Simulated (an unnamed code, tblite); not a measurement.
# [MnNCl4]2-: spin-state energies by level

Is the singlet the ground state of [MnNCl4]2-? Other spin states are computed and compared level by level.

Program: unnamed code, Gaussian basis. Level of theory: as each input shows. These are calculated values, not measurements.

Plan: triplet, relaxed (GFN1-xTB, GFN2-xTB, PBE0-D4/def2-TZVPD, PBE-D4/def2-TZVPD, r2SCAN-D4/def2-TZVPD, LC-ωPBE/def2-TZVPD, HSE06-D4/def2-TZVPD, LDA/def2-TZVPD, BLYP-D4/def2-TZVPD, CAM-B3LYP-D4/def2-TZVPD, PBE+10HF/def2-SVPD, PBE+15HF/def2-SVPD, PBE+40HF/def2-SVPD, HF/STO-3G, MP2/def2-TZVPD); broken-symmetry singlet, at the geometry of the singlet (PBE0-D4/def2-TZVPD, PBE-D4/def2-TZVPD, r2SCAN-D4/def2-TZVPD); the singlet's energies come from earlier runs.

## (1) The structure

The singlet was relaxed beforehand with r2SCAN-D4/def2-SVPD.

6 atoms, charge -2, spin multiplicity 1.

Atoms are counted from 1 here; the program's logs count them from 0.

Bond lengths: Mn1–N2 1.484 Å, Mn1–Cl3 2.356 Å, Mn1–Cl4 2.356 Å, Mn1–Cl5 2.356 Å, Mn1–Cl6 2.356 Å. Angles: N2–Mn1–Cl3 103.2°, N2–Mn1–Cl4 103.2°, N2–Mn1–Cl5 103.2°, N2–Mn1–Cl6 103.2°, Cl3–Mn1–Cl4 87.0°, Cl3–Mn1–Cl5 153.6°, Cl3–Mn1–Cl6 87.0°, Cl4–Mn1–Cl5 87.0°, Cl4–Mn1–Cl6 153.6°, Cl5–Mn1–Cl6 87.0°.

Formally the metal is d2. No spin-orbit coupling is included. The ion is computed in the gas phase, without counter-ions or solvent.

## (2) Relaxing the triplet

Contents of in.yaml:

```yaml
crystal:
  periodic: [false, false, false]
  atoms:
    - {symbol: Mn, position_ang: [-0.000225, -0.000159, 0.110770]}
    - {symbol: N, position_ang: [-0.003292, -0.002385, 1.595255]}
    - {symbol: Cl, position_ang: [2.295051, 0.013509, -0.421620]}
    - {symbol: Cl, position_ang: [-0.011970, 2.294704, -0.423233]}
    - {symbol: Cl, position_ang: [-2.293292, -0.012231, -0.431133]}
    - {symbol: Cl, position_ang: [0.013728, -2.293438, -0.430029]}
basis:
  gaussian: {orbitals: def2-SVPD}
total_charge: -2
magnetization: {spin_polarized: true, initial_magnetization: 2}
hamiltonian: {xc: r2scan, dispersion: d4}
scf: {lower_state_search: "off"}
output: {orbitals: {seedname: orbitals}}
relax: {f_tol: 0.02, max_steps: 100}
```

On the command line:

```
dft run in.yaml --threads 4 --pin off --events-out ev --progress --plain --max-ram 8704MiB
```

Standard output, shortened:

```text
Functional definition: r2SCAN
  name "r2SCAN"
  cite "Furness, Kaplan, Ning, Perdew & Sun, J. Phys. Chem. Lett. 11, 8208 (2020) doi:10.1021/acs.jpclett.0c02405"
  cite "Furness, Kaplan, Ning, Perdew & Sun, J. Phys. Chem. Lett. 11, 9248 (2020) doi:10.1021/acs.jpclett.0c03077"
  parent r2scan
[...]
1694 factors; their error is unknown
[...]
mean field -82882.17718517 eV, -3045.8638319976 hartree, gradient 4.5e-6 eV, S^2 2.312697; 0 other end points of the search recorded, 0 dependent functions left out
[...]
reference -82882.17721417 eV, -3045.8638330631 hartree; 52, 50 occupied and 110, 112 virtual orbitals, 1694 factors
relax step   1: F+E_penalty+E_count = -82882.26018706 eV  Δ(F+E_penalty+E_count) = +0.000e0 eV  max|allowed force component| = 2.022e0 eV/Å  Δτ_max = 0.0000 Å  (62 SCF iters, accepted)
[...]
relax step   4: F+E_penalty+E_count = -82882.45107806 eV  Δ(F+E_penalty+E_count) = -1.231e-2 eV  max|allowed force component| = 4.397e-1 eV/Å  Δτ_max = 0.0817 Å  (33 SCF iters, accepted)
[...]
relax step   7: F+E_penalty+E_count = -82882.46321307 eV  Δ(F+E_penalty+E_count) = -6.015e-4 eV  max|allowed force component| = 1.328e-2 eV/Å  Δτ_max = 0.0138 Å  (28 SCF iters, accepted)
[...]
relax step  10: F+E_penalty+E_count = -82882.60891815 eV  Δ(F+E_penalty+E_count) = -6.891e-2 eV  max|allowed force component| = 4.267e-1 eV/Å  Δτ_max = 0.2000 Å  (33 SCF iters, accepted)
[...]
relax step  13: F+E_penalty+E_count = -82882.66152889 eV  Δ(F+E_penalty+E_count) = -3.990e-3 eV  max|allowed force component| = 9.026e-2 eV/Å  Δτ_max = 0.0548 Å  (27 SCF iters, accepted)
[...]
relax step  14: F+E_penalty+E_count = -82882.66230886 eV  Δ(F+E_penalty+E_count) = -7.800e-4 eV  max|allowed force component| = 9.679e-3 eV/Å  Δτ_max = 0.0081 Å  (29 SCF iters, accepted)
Total energy: -82882.66233845 eV, -3045.8816610518 hartree
Atom 0 at    -0.000280    -0.000140     0.110753 Å, force     0.000248    -0.000079     0.003000 eV/Å
Atom 1 at    -0.003636    -0.002378     1.686217 Å, force     0.000194     0.000030    -0.003137 eV/Å
Atom 2 at     2.499904     0.001336     0.306757 Å, force     0.009679     0.000469     0.004952 eV/Å
Atom 3 at     0.000719     1.974185    -1.197194 Å, force     0.000268     0.009646    -0.004615 eV/Å
Atom 4 at    -2.501275    -0.002335     0.296384 Å, force    -0.009607    -0.000388     0.004505 eV/Å
Atom 5 at     0.004567    -1.970667    -1.202906 Å, force    -0.000783    -0.009678    -0.004705 eV/Å
Dipole moment:    -0.000512    -0.000288     0.224142 e Å
Checks for a lower state left out: stability, starts, cluster_reference, orbital_swaps, neighbouring_geometries, increment
```

Run time: 1.9 min. Hardware: 4 threads of Arm Neoverse V1, shared host.

The steps of the relaxation:

| step | energy from step 1 (eV) | largest force component (eV/Å) |
| --- | --- | --- |
| 1 | 0.0000 | 2.0225 |
| 2 | -0.1693 | 1.2792 |
| 3 | -0.1786 | 0.9255 |
| 4 | -0.1909 | 0.4397 |
| 5 | -0.2012 | 0.0318 |
| 6 | -0.2024 | 0.0151 |
| 7 | -0.2030 | 0.0133 |
| 8 | -0.2206 | 0.3888 |
| 9 | -0.2798 | 0.5920 |
| 10 | -0.3487 | 0.4267 |
| 11 | -0.3965 | 0.1671 |
| 12 | -0.3974 | 0.1861 |
| 13 | -0.4013 | 0.0903 |
| 14 | -0.4021 | 0.0097 |

The force was under the threshold of 0.02 eV/Å already at step 6, but the program went on to step 14.

Close pairs (by a distance rule), those that changed most:

| bond | before (Å) | after (Å) | change (Å) |
| --- | --- | --- | --- |
| Mn1–Cl5 | 2.356 | 2.508 | +0.152 |
| Mn1–Cl3 | 2.356 | 2.508 | +0.152 |
| Mn1–N2 | 1.484 | 1.575 | +0.091 |
| Mn1–Cl4 | 2.356 | 2.368 | +0.012 |
| Mn1–Cl6 | 2.356 | 2.368 | +0.012 |

## (3) Triplet, first pass, PBE-D4/def2-SVP

start.molden holds the orbitals of an earlier run on this state, given as this run's starting guess.

Contents of in.yaml:

```yaml
crystal:
  periodic: [false, false, false]
  atoms:
    - {symbol: Mn, position_ang: [-0.000280, -0.000140, 0.110753]}
    - {symbol: N, position_ang: [-0.003636, -0.002378, 1.686217]}
    - {symbol: Cl, position_ang: [2.499904, 0.001336, 0.306757]}
    - {symbol: Cl, position_ang: [0.000719, 1.974185, -1.197194]}
    - {symbol: Cl, position_ang: [-2.501275, -0.002335, 0.296384]}
    - {symbol: Cl, position_ang: [0.004567, -1.970667, -1.202906]}
basis:
  gaussian: {orbitals: def2-SVP, initial_orbitals: start.molden}
total_charge: -2
magnetization: {spin_polarized: true, initial_magnetization: 2}
hamiltonian: {xc: pbe, dispersion: d4}
output: {orbitals: {seedname: orbitals}}
```

Launched as before.

Standard output:

```text
Functional definition: PBE
  name "PBE"
  cite "Perdew, Burke & Ernzerhof, Phys. Rev. Lett. 77, 3865 (1996) doi:10.1103/PhysRevLett.77.3865"
  parent pbe
  parameter kappa = 0.804
  parameter beta = 0.06672455060314922
  exchange = pbe_x(kappa = kappa, mu = beta*pi^2/3)
  correlation = pbe_c(beta = beta)
1379 factors; their error is unknown
mean field evaluation 1: about -82855.0871 eV, gradient 1.0e1 eV
mean field evaluation 2: about -82855.7170 eV, gradient 7.4e-1 eV
mean field evaluation 4: about -82855.6879 eV, gradient 1.7e-1 eV
mean field evaluation 8: about -82855.6888 eV, gradient 1.8e-5 eV
mean field evaluation 16: about -82855.6480 eV, gradient 2.5e0 eV
mean field -82855.68876366 eV, -3044.8904004617 hartree, gradient 1.8e-5 eV, S^2 2.308394; 3 other end points of the search recorded, 0 dependent functions left out
reference -82855.68883888 eV, -3044.8904032257 hartree; 52, 50 occupied and 65, 67 virtual orbitals, 1379 factors
Total energy: -82856.02553968 eV, -3044.9027767519 hartree
```

It took 6.5 s on 4 threads of Arm Neoverse V1, shared host.

Report: HOMO 3.92 eV, LUMO 5.31 eV (over both spins); ⟨S²⟩ 2.308 (pure: 2.00). Doubts: spin contamination, highest occupied level lies above zero.

## (4) Triplet, GFN1-xTB

Tight binding, by tblite at 300 K electronic temperature and without a spin-polarisation term:

```python
tblite.interface.Calculator('GFN1-xTB', numbers, positions, charge=-2, uhf=2).singlepoint()
```

Energy -625.2795 eV.

## (5) Triplet, GFN2-xTB

Tight binding, by tblite at 300 K electronic temperature and without a spin-polarisation term:

```python
tblite.interface.Calculator('GFN2-xTB', numbers, positions, charge=-2, uhf=2).singlepoint()
```

Energy -665.5555 eV.

## (6) Triplet, PBE0-D4/def2-TZVPD

in.yaml, as its differences from that of step 3:

```diff
@@ -10,6 +10,7 @@
 basis:
-  gaussian: {orbitals: def2-SVP, initial_orbitals: start.molden}
+  gaussian: {orbitals: def2-TZVPD, initial_orbitals: start.molden}
 total_charge: -2
 magnetization: {spin_polarized: true, initial_magnetization: 2}
-hamiltonian: {xc: pbe, dispersion: d4}
+hamiltonian: {xc: pbe0, dispersion: d4}
+scf: {omitted_lower_state_checks: [starts]}
 output: {orbitals: {seedname: orbitals}}
```

Launched as before.

Standard output:

```text
Functional definition: PBE0
  name "PBE0"
  cite "Adamo & Barone, J. Chem. Phys. 110, 6158 (1999) doi:10.1063/1.478522"
  cite "Perdew, Burke & Ernzerhof, Phys. Rev. Lett. 77, 3865 (1996) doi:10.1103/PhysRevLett.77.3865"
  parent pbe
  parameter a = 0.25
  parameter kappa = 0.804
  parameter beta = 0.06672455060314922
  exchange = (1 - a)*pbe_x(kappa = kappa, mu = beta*pi^2/3) + a*exact_x
  correlation = pbe_c(beta = beta)
these checks for a lower state are left out or cut short: starts
1953 factors; their error is unknown
mean field evaluation 1: about -82876.6575 eV, gradient 1.5e2 eV
mean field evaluation 2: about -82882.0667 eV, gradient 8.6e0 eV
mean field evaluation 4: about -82883.4889 eV, gradient 7.4e-2 eV
mean field evaluation 8: about -82883.7793 eV, gradient 2.6e-5 eV
mean field -82883.77928458 eV, -3045.9227080649 hartree, gradient 2.6e-5 eV, S^2 3.030507; 0 other end points of the search recorded, 0 dependent functions left out
reference -82883.77932685 eV, -3045.9227096183 hartree; 52, 50 occupied and 217, 219 virtual orbitals, 1953 factors
Total energy: -82884.07329376 eV, -3045.9335127030 hartree
Checks for a lower state left out: starts
```

It took 26 s on 4 threads of Arm Neoverse V1, shared host; peak memory 1.5 GiB.

HOMO 0.74 eV, LUMO 4.82 eV (over both spins); ⟨S²⟩ 3.031 (pure: 2.00). Doubts: spin contamination, highest occupied level lies above zero.

## (7) Triplet, PBE-D4/def2-TZVPD

in.yaml, as its differences from that of step 6:

```diff
@@ -13,3 +13,3 @@
 magnetization: {spin_polarized: true, initial_magnetization: 2}
-hamiltonian: {xc: pbe0, dispersion: d4}
+hamiltonian: {xc: pbe, dispersion: d4}
 scf: {omitted_lower_state_checks: [starts]}
```

The command is unchanged.

Standard output:

```text
Functional definition: PBE
  name "PBE"
  cite "Perdew, Burke & Ernzerhof, Phys. Rev. Lett. 77, 3865 (1996) doi:10.1103/PhysRevLett.77.3865"
  parent pbe
  parameter kappa = 0.804
  parameter beta = 0.06672455060314922
  exchange = pbe_x(kappa = kappa, mu = beta*pi^2/3)
  correlation = pbe_c(beta = beta)
these checks for a lower state are left out or cut short: starts
1753 factors; their error is unknown
mean field evaluation 1: about -82880.1008 eV, gradient 1.3e1 eV
mean field evaluation 2: about -82880.6686 eV, gradient 1.3e0 eV
mean field evaluation 4: about -82880.7715 eV, gradient 2.4e-2 eV
mean field evaluation 8: about -82880.7469 eV, gradient 8.9e-6 eV
mean field -82880.74692984 eV, -3045.8112710837 hartree, gradient 8.9e-6 eV, S^2 2.291473; 0 other end points of the search recorded, 0 dependent functions left out
reference -82880.74698184 eV, -3045.8112729945 hartree; 52, 50 occupied and 217, 219 virtual orbitals, 1753 factors
Total energy: -82881.08368264 eV, -3045.8236465207 hartree
Checks for a lower state left out: starts
```

It took 10 s on 4 threads of Arm Neoverse V1, shared host; peak memory 0.62 GiB.

HOMO 2.55 eV, LUMO 3.96 eV (over both spins); ⟨S²⟩ 2.291 (pure: 2.00). Doubts: spin contamination, highest occupied level lies above zero.

## (8) Triplet, r2SCAN-D4/def2-TZVPD

in.yaml, as its differences from that of step 7:

```diff
@@ -13,3 +13,3 @@
 magnetization: {spin_polarized: true, initial_magnetization: 2}
-hamiltonian: {xc: pbe, dispersion: d4}
+hamiltonian: {xc: r2scan, dispersion: d4}
 scf: {omitted_lower_state_checks: [starts]}
```

Launched as before.

Standard output:

```text
Functional definition: r2SCAN
  name "r2SCAN"
  cite "Furness, Kaplan, Ning, Perdew & Sun, J. Phys. Chem. Lett. 11, 8208 (2020) doi:10.1021/acs.jpclett.0c02405"
  cite "Furness, Kaplan, Ning, Perdew & Sun, J. Phys. Chem. Lett. 11, 9248 (2020) doi:10.1021/acs.jpclett.0c03077"
  parent r2scan
  parameter k0 = 0.174
  parameter k1 = 0.065
  parameter a1 = 4.9479
  exchange = r2scan_x(k0 = k0, k1 = k1, a1 = a1)
  correlation = r2scan_c
these checks for a lower state are left out or cut short: starts
1753 factors; their error is unknown
mean field evaluation 1: about -82904.2241 eV, gradient 9.2e0 eV
mean field evaluation 2: about -82904.3625 eV, gradient 4.2e-1 eV
mean field evaluation 4: about -82904.3457 eV, gradient 1.6e-1 eV
mean field evaluation 8: about -82904.3459 eV, gradient 2.3e-5 eV
mean field -82904.34586876 eV, -3046.6785160931 hartree, gradient 2.3e-5 eV, S^2 2.732028; 0 other end points of the search recorded, 0 dependent functions left out
reference -82904.34592144 eV, -3046.6785180290 hartree; 52, 50 occupied and 217, 219 virtual orbitals, 1753 factors
Total energy: -82904.42678272 eV, -3046.6814896263 hartree
Checks for a lower state left out: starts
```

Wall time 23 s (4 threads of Arm Neoverse V1, shared host); peak memory 0.71 GiB.

From the report: HOMO 2.04 eV, LUMO 4.06 eV (over both spins); ⟨S²⟩ 2.732 (pure: 2.00). Doubts: spin contamination, highest occupied level lies above zero.

## (9) Triplet, LC-ωPBE/def2-TZVPD

in.yaml, as its differences from that of step 8:

```diff
@@ -13,3 +13,3 @@
 magnetization: {spin_polarized: true, initial_magnetization: 2}
-hamiltonian: {xc: r2scan, dispersion: d4}
+hamiltonian: {xc: {name: LC-wPBE}}
 scf: {omitted_lower_state_checks: [starts]}
```

Same command.

Standard output, shortened:

```text
Functional definition: LC-wPBE
  name "LC-wPBE"
  cite "Vydrov & Scuseria, J. Chem. Phys. 125, 234109 (2006) doi:10.1063/1.2409292"
  cite "Heyd & Scuseria, J. Chem. Phys. 120, 7274 (2004) doi:10.1063/1.1668634"
  cite "Ernzerhof & Perdew, J. Chem. Phys. 109, 3313 (1998) doi:10.1063/1.476928"
  cite "Perdew, Burke & Ernzerhof, Phys. Rev. Lett. 77, 3865 (1996) doi:10.1103/PhysRevLett.77.3865"
  parent pbe
[...]
1753 factors; their error is unknown
523 factors; integrals over basis functions are off by at most 4.1e-5 eV
[...]
mean field -82887.81352936 eV, -3046.0709638262 hartree, gradient 3.7e-5 eV, S^2 3.000433; 0 other end points of the search recorded, 0 dependent functions left out
reference -82887.81352937 eV, -3046.0709638265 hartree; 52, 50 occupied and 217, 219 virtual orbitals, 1753 factors
Total energy: -82887.81352937 eV, -3046.0709638265 hartree
Checks for a lower state left out: starts
```

Run time: 14 s. Hardware: 4 threads of Arm Neoverse V1, shared host; peak memory 1 GiB.

Report: HOMO -1.80 eV, LUMO 6.93 eV (over both spins); ⟨S²⟩ 3.000 (pure: 2.00). Doubts: spin contamination.

## (10) Triplet, HSE06-D4/def2-TZVPD

in.yaml, as its differences from that of step 9:

```diff
@@ -13,3 +13,3 @@
 magnetization: {spin_polarized: true, initial_magnetization: 2}
-hamiltonian: {xc: {name: LC-wPBE}}
+hamiltonian: {xc: hse06, dispersion: d4}
 scf: {omitted_lower_state_checks: [starts]}
```

The command is unchanged.

Standard output, shortened:

```text
Functional definition: HSE06
  name "HSE06"
  cite "Heyd, Scuseria & Ernzerhof, J. Chem. Phys. 118, 8207 (2003) doi:10.1063/1.1564060"
  cite "Krukau, Vydrov, Izmaylov & Scuseria, J. Chem. Phys. 125, 224106 (2006) doi:10.1063/1.2404663"
  cite "Heyd & Scuseria, J. Chem. Phys. 120, 7274 (2004) doi:10.1063/1.1668634"
  cite "Ernzerhof & Perdew, J. Chem. Phys. 109, 3313 (1998) doi:10.1063/1.476928"
  cite "Perdew, Burke & Ernzerhof, Phys. Rev. Lett. 77, 3865 (1996) doi:10.1103/PhysRevLett.77.3865"
  parent pbe
[...]
  # The whole range is PBE's own exchange, as in plane waves. The composition of these papers is wPBEh.
[...]
1953 factors; their error is unknown
120 factors; integrals over basis functions are off by at most 1.2e-5 eV
[...]
mean field -82882.69376779 eV, -3045.8828160586 hartree, gradient 2.2e-5 eV, S^2 3.027591; 0 other end points of the search recorded, 0 dependent functions left out
reference -82882.69382419 eV, -3045.8828181314 hartree; 52, 50 occupied and 217, 219 virtual orbitals, 1953 factors
Total energy: -82882.97357307 eV, -3045.8930987130 hartree
Checks for a lower state left out: starts
```

Run time: 26 s. Hardware: 4 threads of Arm Neoverse V1, shared host; peak memory 1.6 GiB.

HOMO 1.14 eV, LUMO 4.44 eV (over both spins); ⟨S²⟩ 3.028 (pure: 2.00). Doubts: spin contamination, highest occupied level lies above zero.

## (11) Triplet, LDA/def2-TZVPD

in.yaml, as its differences from that of step 10:

```diff
@@ -13,3 +13,3 @@
 magnetization: {spin_polarized: true, initial_magnetization: 2}
-hamiltonian: {xc: hse06, dispersion: d4}
+hamiltonian: {xc: lda}
 scf: {omitted_lower_state_checks: [starts]}
```

Same command.

Standard output:

```text
Functional definition: SPW92
  name "SPW92"
  cite "Dirac, Proc. Camb. Phil. Soc. 26, 376 (1930) doi:10.1017/S0305004100016108"
  cite "Slater, Phys. Rev. 81, 385 (1951) doi:10.1103/PhysRev.81.385"
  cite "Perdew & Wang, Phys. Rev. B 45, 13244 (1992) doi:10.1103/PhysRevB.45.13244"
  exchange = slater_x
  correlation = pw_c
these checks for a lower state are left out or cut short: starts
1753 factors; their error is unknown
mean field evaluation 1: about -82670.6766 eV, gradient 2.8e1 eV
mean field evaluation 2: about -82671.6859 eV, gradient 1.9e0 eV
mean field evaluation 4: about -82671.9247 eV, gradient 8.3e-2 eV
mean field evaluation 8: about -82671.8991 eV, gradient 1.3e-5 eV
mean field -82671.89905128 eV, -3038.1362531086 hartree, gradient 1.4e-5 eV, S^2 2.216069; 0 other end points of the search recorded, 0 dependent functions left out
reference -82671.89910177 eV, -3038.1362549641 hartree; 52, 50 occupied and 217, 219 virtual orbitals, 1753 factors
Total energy: -82671.89910177 eV, -3038.1362549641 hartree
Checks for a lower state left out: starts
```

It took 5 s on 4 threads of Arm Neoverse V1, shared host; peak memory 0.59 GiB.

From the report: HOMO 2.49 eV, LUMO 3.56 eV (over both spins); ⟨S²⟩ 2.216 (pure: 2.00). Doubts: spin contamination, highest occupied level lies above zero.

## (12) Triplet, BLYP-D4/def2-TZVPD

in.yaml, as its differences from that of step 11:

```diff
@@ -13,3 +13,3 @@
 magnetization: {spin_polarized: true, initial_magnetization: 2}
-hamiltonian: {xc: lda}
+hamiltonian: {xc: {name: BLYP}, dispersion: d4}
 scf: {omitted_lower_state_checks: [starts]}
```

Same command.

Standard output:

```text
Functional definition: BLYP
  name "BLYP"
  cite "Becke, Phys. Rev. A 38, 3098 (1988) doi:10.1103/PhysRevA.38.3098"
  cite "Lee, Yang & Parr, Phys. Rev. B 37, 785 (1988) doi:10.1103/PhysRevB.37.785"
  parameter beta = 0.0042
  parameter a = 0.04918
  parameter b = 0.132
  parameter c = 0.2533
  parameter d = 0.349
  exchange = b88_x(beta = beta)
  correlation = lyp_c(a = a, b = b, c = c, d = d)
these checks for a lower state are left out or cut short: starts
1753 factors; their error is unknown
mean field evaluation 1: about -82909.2074 eV, gradient 1.6e1 eV
mean field evaluation 2: about -82909.9718 eV, gradient 1.4e0 eV
mean field evaluation 4: about -82910.1078 eV, gradient 3.9e-2 eV
mean field evaluation 8: about -82910.0819 eV, gradient 2.1e-5 eV
mean field -82910.08186874 eV, -3046.8893102042 hartree, gradient 2.1e-5 eV, S^2 2.264950; 0 other end points of the search recorded, 0 dependent functions left out
reference -82910.08220309 eV, -3046.8893224914 hartree; 52, 50 occupied and 217, 219 virtual orbitals, 1753 factors
Total energy: -82910.78671491 eV, -3046.9152128233 hartree
Checks for a lower state left out: starts
```

Run time: 12 s. Hardware: 4 threads of Arm Neoverse V1, shared host; peak memory 0.62 GiB.

HOMO 2.67 eV, LUMO 3.99 eV (over both spins); ⟨S²⟩ 2.265 (pure: 2.00). Doubts: spin contamination, highest occupied level lies above zero.

## (13) Triplet, CAM-B3LYP-D4/def2-TZVPD

in.yaml, as its differences from that of step 12:

```diff
@@ -13,3 +13,3 @@
 magnetization: {spin_polarized: true, initial_magnetization: 2}
-hamiltonian: {xc: {name: BLYP}, dispersion: d4}
+hamiltonian: {xc: {name: CAM-B3LYP}, dispersion: d4}
 scf: {omitted_lower_state_checks: [starts]}
```

The command is unchanged.

Standard output, shortened:

```text
Functional definition: CAM-B3LYP
  name "CAM-B3LYP"
  cite "Yanai, Tew & Handy, Chem. Phys. Lett. 393, 51 (2004) doi:10.1016/j.cplett.2004.06.011"
  cite "Iikura, Tsuneda, Yanai & Hirao, J. Chem. Phys. 115, 3540 (2001) doi:10.1063/1.1383587"
  cite "Becke, Phys. Rev. A 38, 3098 (1988) doi:10.1103/PhysRevA.38.3098"
  cite "Lee, Yang & Parr, Phys. Rev. B 37, 785 (1988) doi:10.1103/PhysRevB.37.785"
  cite "Vosko, Wilk & Nusair, Can. J. Phys. 58, 1200 (1980) doi:10.1139/p80-159"
[...]
  # Exact exchange under (alpha + beta erf(omega r))/r, Becke's under what is left of 1/r.
[...]
1862 factors; their error is unknown
409 factors; integrals over basis functions are off by at most 3.6e-5 eV
[...]
mean field -82910.53396094 eV, -3046.9059242862 hartree, gradient 1.8e-5 eV, S^2 3.019403; 0 other end points of the search recorded, 0 dependent functions left out
reference -82910.53409093 eV, -3046.9059290633 hartree; 52, 50 occupied and 217, 219 virtual orbitals, 1862 factors
Total energy: -82910.84352082 eV, -3046.9173004021 hartree
Checks for a lower state left out: starts
```

Wall time 27 s (4 threads of Arm Neoverse V1, shared host); peak memory 1.8 GiB.

HOMO -0.59 eV, LUMO 5.79 eV (over both spins); ⟨S²⟩ 3.019 (pure: 2.00). Doubts: spin contamination.

(Continued in part 2 of 2.)
